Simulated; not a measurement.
# Li3Al2: structure types compared, part 4 of 4

2 trial structures of Li3Al2 are relaxed, then compared.

DFT PBE, scalar-relativistic, plane waves, PAW. The steps go on from the part before.

### Step 8. The relaxation (candidate B)

input.yaml reads:

```yaml
crystal:
  lattice:
    - [4.8520723382, 0.0, 0.0]
    - [-2.4260361691, 4.2020179058, 0.0]
    - [0.0, 0.0, 4.5550381821]
  atoms:
    - { symbol: Li, position: [0.3351386943, 0.3351386943, 0.0] }
    - { symbol: Li, position: [0.6648613057, 0.0, 0.0] }
    - { symbol: Li, position: [0.0, 0.6648613057, 0.0] }
    - { symbol: Al, position: [0.3333333333, 0.6666666667, 0.5] }
    - { symbol: Al, position: [0.6666666667, 0.3333333333, 0.5] }
basis:
  ecutwfc: 420
kpoints:
  mp_grid: { grid: [12, 12, 8] }
hamiltonian:
  xc: pbe
scf:
  occupations: { method: gaussian, width: 0.1 }
output:
  forces: true
  stress: true
  eigenvalues: true
relax:
  adjacent_minimum: "off"
  f_tol: 0.01
  max_steps: 80
  cell: { stress_tol: 0.05 }
```

Launch:

```bash
> dft run input.yaml --threads 1 --pin off --max-ram 2560MiB --backend cpu --events-out ev --progress --plain --runs-dir out
```

What it wrote:

```text
Warning: RAYON_NUM_THREADS=1 ignored (pool sized by the plan → 1); use --threads N
Engine: dft, x86_64-unknown-linux-gnu
Pseudopotentials: kind: paw
Pseudopotential: Li, paw, valence charge 3, recommended cutoff 420 eV (normal), Li.paw
Pseudopotential: Al, paw, valence charge 3, recommended cutoff 420 eV (normal), Al.paw
Functional definition: PBE
  parameter kappa = 0.804
  parameter beta = 0.06672455060314922
  exchange = pbe_x(kappa = kappa, mu = beta*pi^2/3)
  correlation = pbe_c(beta = beta)
Crystal: 5 atoms, lattice volume = 92.870 Å³
Basis set: ecut = 420 eV, 1797 PW (Γ), exchange–correlation on 72×72×64 points (8 copies of the dense FFT grid, shifted against one another)
Bands: 13, of which v1, the nominal top of the filled ones, is band 8 counted from 1 (7 counted from 0)
Symmetry: 12 space group operations
Space group: P-62m (ITA 189), of the structure as read, at distance tolerance 4.5e-5 Å
k-points: 95 of 1152 (time reversal used)
Non-local potential: Li, projectors of the file, l = 0: 3, l = 1: 2, l = 2: 1
Non-local potential: Al, projectors of the file, l = 0: 2, l = 1: 2, l = 2: 1
PAW form: soft (Blöchl's): semilocal exchange-correlation on the pseudo side does not see the compensation charge
PAW one-centre angular grid: Li, 110 points (default); XC on 64 Gauss nodes
PAW one-centre angular grid: Al, 110 points (default); XC on 64 Gauss nodes
Initial density: superposition of atomic densities (neutral atoms: chi_scale 0, normalization atom), corrected by the library's trained network
Initial wavefunctions: pseudopotential atomic-orbital guess
Functional: x = pbe(κ = 0.804, μ = 0.2195149727645171), c = pbe(β = 0.06672455060314922)
SCF iter   1: F=—  HF=-1688.909836 eV  |F-HF|=—  |Δ(HF+E_count)|=         —  Δρ=1.07e-3  dr2=2.19e-3  ethr=1.77e-3  ⟨swp⟩=5.7  Hψ=7988  notcnv=0
preconditioner: auto → none  [metal: Δε(μ)=0.040 eV  Ē_g=5.842 eV  σ=0.100 eV  W_gap=0.22  n_scr=8 (ndim 8)  ℏωp=11.6 eV  f_vac=0.000  D(μ)=1.60/eV (n_scr^D=8)  sad-step TF]
SCF iter   2: F=—  HF=-1688.909631 eV  |F-HF|=—  |Δ(HF+E_count)|=   2.05e-4  Δρ=7.15e-4  dr2=1.05e-3  ethr=1.46e-5  ⟨swp⟩=1.1  Hψ=2000  notcnv=0  defer=1
SCF iter   3: F=—  HF=-1688.909813 eV  |F-HF|=—  |Δ(HF+E_count)|=   1.82e-4  Δρ=8.90e-5  dr2=1.38e-5  ethr=6.98e-6  ⟨swp⟩=2.6  Hψ=1589  notcnv=0  defer=1
SCF iter   4: F=—  HF=-1688.909886 eV  |F-HF|=—  |Δ(HF+E_count)|=   7.22e-5  Δρ=3.32e-5  dr2=1.95e-6  ethr=9.19e-8  ⟨swp⟩=2.0  Hψ=1551  notcnv=0  defer=1
iter 5 did not close the SCF: its close was put off for the readings that it lacked (scf_convergence_deferred on its scf_iter line)
SCF iter   5: F=-1688.909886 eV  HF=-1688.909886 eV  |F-HF|=1.34e-8  |Δ(HF+E_count)|=   7.76e-8  Δρ=6.32e-6  dr2=8.63e-8  ethr=1.30e-8  ⟨swp⟩=2.0  Hψ=1523  notcnv=0  defer=1
SCF iter   6: F=-1688.909886 eV  HF=-1688.909886 eV  |F-HF|=1.71e-9  |Δ(HF+E_count)|=   3.05e-8  Δρ=1.31e-6  dr2=2.44e-9  ethr=5.75e-10  ⟨swp⟩=4.6  Hψ=5468  notcnv=0
SCF 1 converged in 6 iterations: F = -1688.909886 eV  dr2 = 2.44e-9
relax step   1: F+E_penalty+E_count = -1688.90988571 eV  Δ(F+E_penalty+E_count) = +0.000e0 eV  max|allowed force component| = 4.437e-2 eV/Å  Δτ_max = 0.0000 Å  P = -0.220 GPa  Ω = 92.870 Å³  (6 SCF iters, dr2 threshold 1.00e-7 eV, accepted)
Crystal: 5 atoms, lattice volume = 92.482 Å³
Basis set: ecut = 420 eV, 1791 PW (Γ), exchange–correlation on 72×72×64 points (8 copies of the dense FFT grid, shifted against one another)
Initial density: handed on by an earlier stage of this run
Initial wavefunctions: those handed on with the density
iter 1 solved again at ethr=2.16e-5 eV; its pass at ethr=3.10e-3 eV (dr2=3.23e-3 eV) is discarded
SCF iter   1: F=—  HF=-1688.914494 eV  |F-HF|=—  |Δ(HF+E_count)|=         —  Δρ=1.23e-3  dr2=3.04e-3  ethr=2.16e-5  ⟨swp⟩=1.1  Hψ=8813  notcnv=0
preconditioner: auto → none  [metal: Δε(μ)=0.007 eV  Ē_g=5.860 eV  σ=0.100 eV  W_gap=0.04  n_scr=8 (ndim 8)  ℏωp=11.6 eV  f_vac=0.000  D(μ)=1.10/eV (n_scr^D=2)]
SCF iter   2: F=—  HF=-1688.913743 eV  |F-HF|=—  |Δ(HF+E_count)|=   7.51e-4  Δρ=4.38e-4  dr2=1.77e-4  ethr=2.03e-5  ⟨swp⟩=2.2  Hψ=1603  notcnv=0
SCF iter   3: F=—  HF=-1688.913821 eV  |F-HF|=—  |Δ(HF+E_count)|=   7.77e-5  Δρ=1.98e-4  dr2=2.30e-5  ethr=1.18e-6  ⟨swp⟩=2.2  Hψ=1535  notcnv=0
SCF iter   4: F=—  HF=-1688.913832 eV  |F-HF|=—  |Δ(HF+E_count)|=   1.06e-5  Δρ=6.64e-5  dr2=2.68e-6  ethr=1.53e-7  ⟨swp⟩=1.5  Hψ=1362  notcnv=0
SCF iter   5: F=-1688.913833 eV  HF=-1688.913833 eV  |F-HF|=1.70e-9  |Δ(HF+E_count)|=   1.80e-6  Δρ=2.66e-6  dr2=8.63e-9  ethr=3.33e-9  ⟨swp⟩=5.3  Hψ=6185  notcnv=0
SCF 2 converged in 5 iterations: F = -1688.913833 eV  dr2 = 8.63e-9
relax step   2: F+E_penalty+E_count = -1688.91383345 eV  Δ(F+E_penalty+E_count) = -3.948e-3 eV  max|allowed force component| = 8.653e-2 eV/Å  Δτ_max = 0.0440 Å  P = +0.120 GPa  Ω = 92.482 Å³  energy of the carried Pulay correction = +5.883e-5 eV  (5 SCF iters, dr2 threshold 5.00e-7 eV, accepted)
Crystal: 5 atoms, lattice volume = 92.449 Å³
iter 1 solved again at ethr=9.57e-6 eV; its pass at ethr=3.10e-3 eV (dr2=1.44e-3 eV) is discarded
SCF iter   1: F=—  HF=-1688.918414 eV  |F-HF|=—  |Δ(HF+E_count)|=         —  Δρ=8.52e-4  dr2=1.57e-3  ethr=9.57e-6  ⟨swp⟩=2.4  Hψ=8372  notcnv=0
preconditioner: auto → none  [metal: Δε(μ)=0.027 eV  Ē_g=5.843 eV  σ=0.100 eV  W_gap=0.15  n_scr=8 (ndim 8)  ℏωp=11.6 eV  f_vac=0.000  D(μ)=1.43/eV (n_scr^D=8)]
SCF iter   2: F=—  HF=-1688.917994 eV  |F-HF|=—  |Δ(HF+E_count)|=   4.20e-4  Δρ=2.69e-4  dr2=6.28e-5  ethr=9.57e-6  ⟨swp⟩=2.1  Hψ=1586  notcnv=0
SCF iter   3: F=—  HF=-1688.918067 eV  |F-HF|=—  |Δ(HF+E_count)|=   7.30e-5  Δρ=1.06e-4  dr2=6.54e-6  ethr=4.18e-7  ⟨swp⟩=2.1  Hψ=1575  notcnv=0
SCF iter   4: F=—  HF=-1688.918070 eV  |F-HF|=—  |Δ(HF+E_count)|=   2.69e-6  Δρ=4.84e-5  dr2=1.04e-6  ethr=4.36e-8  ⟨swp⟩=2.0  Hψ=1520  notcnv=0
SCF iter   5: F=-1688.918071 eV  HF=-1688.918071 eV  |F-HF|=1.49e-8  |Δ(HF+E_count)|=   1.10e-6  Δρ=5.90e-6  dr2=2.48e-8  ethr=3.12e-9  ⟨swp⟩=5.1  Hψ=5740  notcnv=0
SCF 3 converged in 5 iterations: F = -1688.918071 eV  dr2 = 2.48e-8
relax step   3: F+E_penalty+E_count = -1688.91807087 eV  Δ(F+E_penalty+E_count) = -4.237e-3 eV  max|allowed force component| = 1.113e-2 eV/Å  Δτ_max = 0.0307 Å  P = -0.055 GPa  Ω = 92.449 Å³  energy of the carried Pulay correction = +6.388e-5 eV  (5 SCF iters, dr2 threshold 4.68e-7 eV, accepted)
Crystal: 5 atoms, lattice volume = 92.296 Å³
iter 1 solved again at ethr=2.27e-7 eV; its pass at ethr=3.10e-3 eV (dr2=3.40e-5 eV) is discarded
SCF iter   1: F=—  HF=-1688.918093 eV  |F-HF|=—  |Δ(HF+E_count)|=         —  Δρ=1.13e-4  dr2=3.53e-5  ethr=2.27e-7  ⟨swp⟩=2.2  Hψ=7771  notcnv=0
preconditioner: auto → none  [metal: Δε(μ)=0.004 eV  Ē_g=5.852 eV  σ=0.100 eV  W_gap=0.02  n_scr=8 (ndim 8)  ℏωp=11.6 eV  f_vac=0.000  D(μ)=1.32/eV (n_scr^D=8)]
SCF iter   2: F=—  HF=-1688.918158 eV  |F-HF|=—  |Δ(HF+E_count)|=   6.45e-5  Δρ=2.83e-5  dr2=1.34e-6  ethr=2.27e-7  ⟨swp⟩=2.0  Hψ=1604  notcnv=0
SCF iter   3: F=—  HF=-1688.918155 eV  |F-HF|=—  |Δ(HF+E_count)|=   2.31e-6  Δρ=7.40e-6  dr2=3.39e-8  ethr=8.91e-9  ⟨swp⟩=2.1  Hψ=1621  notcnv=0
SCF iter   4: F=-1688.918155 eV  HF=-1688.918155 eV  |F-HF|=5.45e-9  |Δ(HF+E_count)|=   9.58e-9  Δρ=1.49e-6  dr2=7.78e-9  ethr=6.93e-11  ⟨swp⟩=4.0  Hψ=3590  notcnv=0
SCF 4 converged in 4 iterations: F = -1688.918155 eV  dr2 = 7.78e-9
relax step   4: F+E_penalty+E_count = -1688.91815538 eV  Δ(F+E_penalty+E_count) = -8.452e-5 eV  max|allowed force component| = 3.535e-4 eV/Å  Δτ_max = 0.0027 Å  P = +0.018 GPa  Ω = 92.296 Å³  energy of the carried Pulay correction = +8.722e-5 eV  (4 SCF iters, dr2 threshold 1.04e-8 eV, accepted)
Initial wavefunctions: pseudopotential atomic-orbital guess (no wavefunctions were taken with the density)
iter 1 solved again at ethr=8.47e-9 eV; its pass at ethr=3.10e-3 eV (dr2=1.27e-6 eV) is discarded
SCF iter   1: F=—  HF=-1688.918025 eV  |F-HF|=—  |Δ(HF+E_count)|=         —  Δρ=2.62e-5  dr2=3.27e-8  ethr=8.47e-9  ⟨swp⟩=3.1  Hψ=11311  notcnv=0
preconditioner: auto → none  [metal: Δε(μ)=0.004 eV  Ē_g=5.852 eV  σ=0.100 eV  W_gap=0.02  n_scr=8 (ndim 8)  ℏωp=11.6 eV  f_vac=0.000  D(μ)=1.33/eV (n_scr^D=8)]
SCF iter   2: F=—  HF=-1688.918103 eV  |F-HF|=—  |Δ(HF+E_count)|=   7.82e-5  Δρ=1.32e-5  dr2=7.06e-9  ethr=2.18e-10  ⟨swp⟩=2.0  Hψ=1973  notcnv=0
SCF iter   3: F=—  HF=-1688.918104 eV  |F-HF|=—  |Δ(HF+E_count)|=   1.08e-6  Δρ=6.06e-6  dr2=1.20e-9  ethr=4.71e-11  ⟨swp⟩=2.3  Hψ=1640  notcnv=0
SCF iter   4: F=-1688.918104 eV  HF=-1688.918104 eV  |F-HF|=1.34e-11  |Δ(HF+E_count)|=   2.86e-7  Δρ=1.61e-7  dr2=4.41e-11  ethr=1.00e-12  ⟨swp⟩=3.1  Hψ=4896  notcnv=0
SCF 5 converged in 4 iterations: F = -1688.918104 eV  dr2 = 4.41e-11
relax step   5: F+E_penalty+E_count = -1688.91810440 eV  Δ(F+E_penalty+E_count) = +5.098e-5 eV  max|allowed force component| = 3.365e-4 eV/Å  Δτ_max = 0.0000 Å  P = +0.017 GPa  Ω = 92.296 Å³  stress off target by 3.34e-2 GPa  SCF on the basis re-selected at this cell (its energy is not comparable with the rows above)  (4 SCF iters)
basis re-selected at this cell: Δ(F+E_penalty+E_count) = +5.098e-5 eV, ΔP = -0.001 GPa vs the last step (what re-selecting the basis moved, of the pressure what is left beyond the Pulay correction that the steps carried, after the strain that the cell walked since its last selection, with what the two solves' SCF thresholds leave and, on support functions, any second-order correction that the steps lacked; it is no measure of the basis error at this ecutwfc). This SCF's stress stands 3.34e-2 GPa from its target on what of the cell is left free (relax.cell.stress_tol is 5.00e-2 GPa) and its largest allowed force component is 3.37e-4 eV/Å (relax.f_tol is 1.00e-2 eV/Å): within both
SCF converged after 4 iterations
Free energy (F): -1688.918104 eV
Harris-Foulkes:  -1688.918104 eV  (|F-HF|=1.34e-11)
Internal energy: -1688.911457 eV  (E = F + TS)
E sigma→0 (E₀):  -1688.914781 eV
Entropy (-TS):   -0.006647 eV (-1.329 meV/atom)
Fermi energy:    3.287960 eV
--- Per-component energies (eV) ---
  E_band       = -254.974476
  E_kinetic    = 107.491917
  E_local      = -397.050398  (includes V_loc(G=0)·N_el)
  E_nonlocal   = -78.190907
  E_hartree    = 126.879274
  E_xc         = -108.716718
  E_vxc        = -95.528344  (∫ρ·V_xc dr)
  E_paw        = -997.895449  (= ΣΔE_a)
  E_vpaw       = -45.455313  (= ΣTr[D̂ρ^β])
  E_aug_tail   = 0.000022  (compensation charges beyond the density's cutoff)
  E_ewald      = -341.429199
  E_smearing   = -0.006647  (= −TS)
  E_closure    = 0.000000  (closes the sum)
  Σ components = -1688.918104   (vs F -1688.918104, Δ=0.00e0)
--- Forces (eV/Å), atoms counted from 1 ---
  atom   1  Li    -0.00016825    -0.00029142    -0.00000000
  atom   2  Li     0.00033650    -0.00000000     0.00000000
  atom   3  Li    -0.00016825     0.00029142     0.00000000
  atom   4  Al     0.00000000     0.00000000     0.00000000
  atom   5  Al    -0.00000000    -0.00000000    -0.00000000
  max |Σ_I F_I| component: 2.46e-17 eV/Å
--- Stress (GPa, compression-positive) ---
        0.008936       0.000000       0.000000
       -0.000000       0.008936       0.000000
        0.000000       0.000000       0.033441
  P = ⅓ Tr σ = 0.0171 GPa (0.171 kbar)
--- Band table (eV; the first three rows and the last of 95) ---
  k-point 0: bands = ["-43.0180", "-42.9774", "-42.9774", "-3.9948", "1.7937", "2.6653", "2.9636", "2.9636", "4.6249", "5.2316", "5.2316", "5.7647", "8.3851"]
  k-point 1: bands = ["-43.0180", "-42.9774", "-42.9774", "-3.9467", "1.3358", "2.7726", "3.0157", "3.0157", "5.1877", "5.2333", "5.2333", "5.9716", "7.5980"]
  k-point 2: bands = ["-43.0180", "-42.9774", "-42.9774", "-3.8191", "0.5596", "3.0934", "3.1479", "3.1479", "5.2821", "5.2821", "5.8063", "6.3965", "7.0554"]
  k-point 94: bands = ["-42.9919", "-42.9919", "-42.9888", "-1.4433", "-1.4433", "1.0063", "1.3368", "1.3368", "3.0048", "7.8938", "7.9374", "7.9374", "9.4474"]
--- Relaxed structure (4 steps of the walk, 4 accepted, 1 SCFs on fresh bases) ---
  F+E_penalty+E_count = -1688.91810440 eV   max|allowed force component| = 3.365e-4 eV/Å   (the final SCF, on the basis selected at the relaxed cell)
  cell:  # Å, volume = 92.2957 Å³
    - [4.808917346110106, -9.62976016995007e-34, -2.544873368319999e-19]
    - [-2.404458673055053, 4.164644586430995, 1.2724366841599898e-19]
    - [-2.3890813148344476e-19, -1.0331709175343736e-33, 4.608462670777561]
  atoms:
    - { symbol: Li, position: [0.33842462173071886, 0.33842462173071886, -3.238338155316287e-20] }
    - { symbol: Li, position: [0.6615753782692811, -4.953972633669195e-19, 6.476676310632594e-20] }
    - { symbol: Li, position: [-5.551115123125783e-17, 0.661575378269281, -3.238338155316276e-20] }
    - { symbol: Al, position: [0.3333333333333333, 0.6666666666666666, 0.49999999999999994] }
    - { symbol: Al, position: [0.6666666666666666, 0.3333333333333333, 0.49999999999999994] }
```

Run time: 29 s. Hardware: 1 thread of Intel Xeon 6975P-C (Granite Rapids), shared host; peak memory 0.47 GiB.

Step by step:

```
step  E - E(step 1) (eV/cell)  largest force component (eV/Å)  pressure (GPa)  volume (Å³)
   1                   0.0000                          0.0444           -0.22        92.87
   2                  -0.0039                          0.0865            0.12        92.48
   3                  -0.0082                          0.0111           -0.05        92.45
   4                  -0.0083                          0.0004            0.02        92.30
   5                  -0.0082                          0.0003            0.02        92.30
```

Step 1 is the start. Step 5 repeats the geometry before it on a plane-wave basis chosen anew for that cell, so its energy need not be comparable with the rows above.

|  | before | after | change |
| --- | --- | --- | --- |
| a (Å) | 4.852 | 4.809 | -0.9 % |
| b (Å) | 4.852 | 4.809 | -0.9 % |
| c (Å) | 4.555 | 4.608 | +1.2 % |
| volume (Å³/atom) | 18.57 | 18.46 | -0.6 % |
| shortest distance (Å) | 2.791 | 2.755 | -1.3 % |
| space group (0.01 Å) | P-62m | P-62m | same |

The run keeps the 12 symmetry operations of the start, so it could not have lowered the symmetry.

### Step 9. Changing settings: ecutwfc 400 eV, mp_grid.shift [0.5, 0.5, 0.5]

input.yaml reads:

```yaml
crystal:
  lattice:
    - [4.8089173461, 0.0, 0.0]
    - [-2.4044586731, 4.1646445864, 0.0]
    - [0.0, 0.0, 4.6084626708]
  atoms:
    - { symbol: Li, position: [0.3384246217, 0.3384246217, 0.0] }
    - { symbol: Li, position: [0.6615753783, 0.0, 0.0] }
    - { symbol: Li, position: [0.0, 0.6615753783, 0.0] }
    - { symbol: Al, position: [0.3333333333, 0.6666666667, 0.5] }
    - { symbol: Al, position: [0.6666666667, 0.3333333333, 0.5] }
basis:
  ecutwfc: "400 eV"
kpoints:
  mp_grid: { grid: [12, 12, 8], shift: [0.5, 0.5, 0.5] }
hamiltonian:
  xc: pbe
scf:
  occupations: { method: gaussian, width: 0.1 }
output:
  forces: true
  eigenvalues: true
  stress: true
```

Launch:

```bash
> dft run input.yaml --threads 1 --pin off --max-ram 2560MiB --backend cpu --events-out ev --progress --plain --runs-dir out
```

What it wrote, shortened:

```text
Warning: basis.ecutwfc = 400 eV is below the records' recommended 420 eV, and the density's cutoff is lower with it unless basis.ecutrho_ratio is high enough to keep the records' density cutoff: compare with a run at a higher cutoff
Warning: crystal.symmetry: narrowed to the stabiliser of the k-point mesh — unitary ops 12 → 4; excluded 8 operations that carry a point of the 12×12×8 mesh (shift [0.5, 0.5, 0.5]) off the mesh (the run samples exactly the mesh kpoints.mp_grid names, as under crystal.symmetry.detect: [...]
Warning: RAYON_NUM_THREADS=1 ignored (pool sized by the plan → 1); use --threads N
[...]
[... 1 set-up line as earlier in the session ...]
[...]
Fermi energy:    3.244891 eV
[...]
--- Forces (eV/Å), atoms counted from 1 ---
  atom   1  Li    -0.00003286    -0.00005691     0.00000000
  atom   2  Li     0.00400079     0.00304672     0.00000000
  atom   3  Li     0.00063814     0.00498815     0.00000000
  atom   4  Al     0.00328349    -0.00721495     0.00000000
  atom   5  Al    -0.00789008    -0.00076389     0.00000000
[...]
--- Stress (GPa, compression-positive) ---
       -0.033414      -0.075441       0.000000
       -0.075441      -0.120525       0.000000
        0.000000       0.000000       0.235171
  P = ⅓ Tr σ = 0.0271 GPa (0.271 kbar)
--- Band table (eV; the first three rows and the last of 168) ---
  k-point 0: bands = ["-43.0198", "-42.9811", "-42.9789", "-3.9445", "1.6971", "2.0513", "2.8773", "3.5525", "4.6661", "5.0713", "5.3706", "6.3050", "7.7518"]
[...]
```

Run time: 7.9 s. Hardware: 1 thread of Intel Xeon 6975P-C (Granite Rapids), shared host; peak memory 0.52 GiB.

```csv
run,ending,energy change,pressure (GPa),gap (eV),force (eV/Å),cycles,time
step 8,converged,0,0.0,0.00,0.00,-,29 s
variant,converged,+2.2 meV/atom,0.0,0.00,0.01,6,7.9 s
```

Changing the cutoff and k-point mesh moves the energy by +2.2 meV/atom. More than one kind of setting changed, and this run alone doesn't tell their shares apart. The log warns that the cutoff is under what these potentials recommend, so the shift holds truncation error.

### Step 10. Ranking

The summary covers parts 1 to 4. Changes of volume or cell count from the first structure of part 1.

Formation energies count from the elements, computed with the same settings in runs not shown here.

Rows marked E are candidates relaxed earlier by the same steps.

| candidate | start | space group at the end | atoms | volume (Å³/atom) | energy above the lowest (meV/atom) | gap on the mesh (eV) | formation energy (eV/atom) |
| --- | --- | --- | --- | --- | --- | --- | --- |
| E1 | structure listed in a database for this formula (R-3m, No. 166) | R-3m | 5 | 16.15 | 0.0 | 0.00 | -0.191 |
| E2 | A-type sesquioxide type (P-3m1, No. 164) | P-3m1 | 5 | 19.18 | 139.7 | 0.00 | -0.052 |
| A | Ga3Ni2 type (P-3m1, No. 164) | P-3m1 | 5 | 19.18 | 139.7 | 0.00 | -0.052 |
| B | La2O3 type (P321, No. 150) | P-62m | 5 | 18.46 | 221.7 | 0.00 | +0.030 |

E1 (R-3m) is lowest, 140 meV/atom under E2. The ranking holds among these candidates alone. Candidate B ended in another space group than at the start: P321 to P-62m. With -0.19 eV/atom the lowest lies under the elements, which doesn't yet make it stable against other compounds of them.
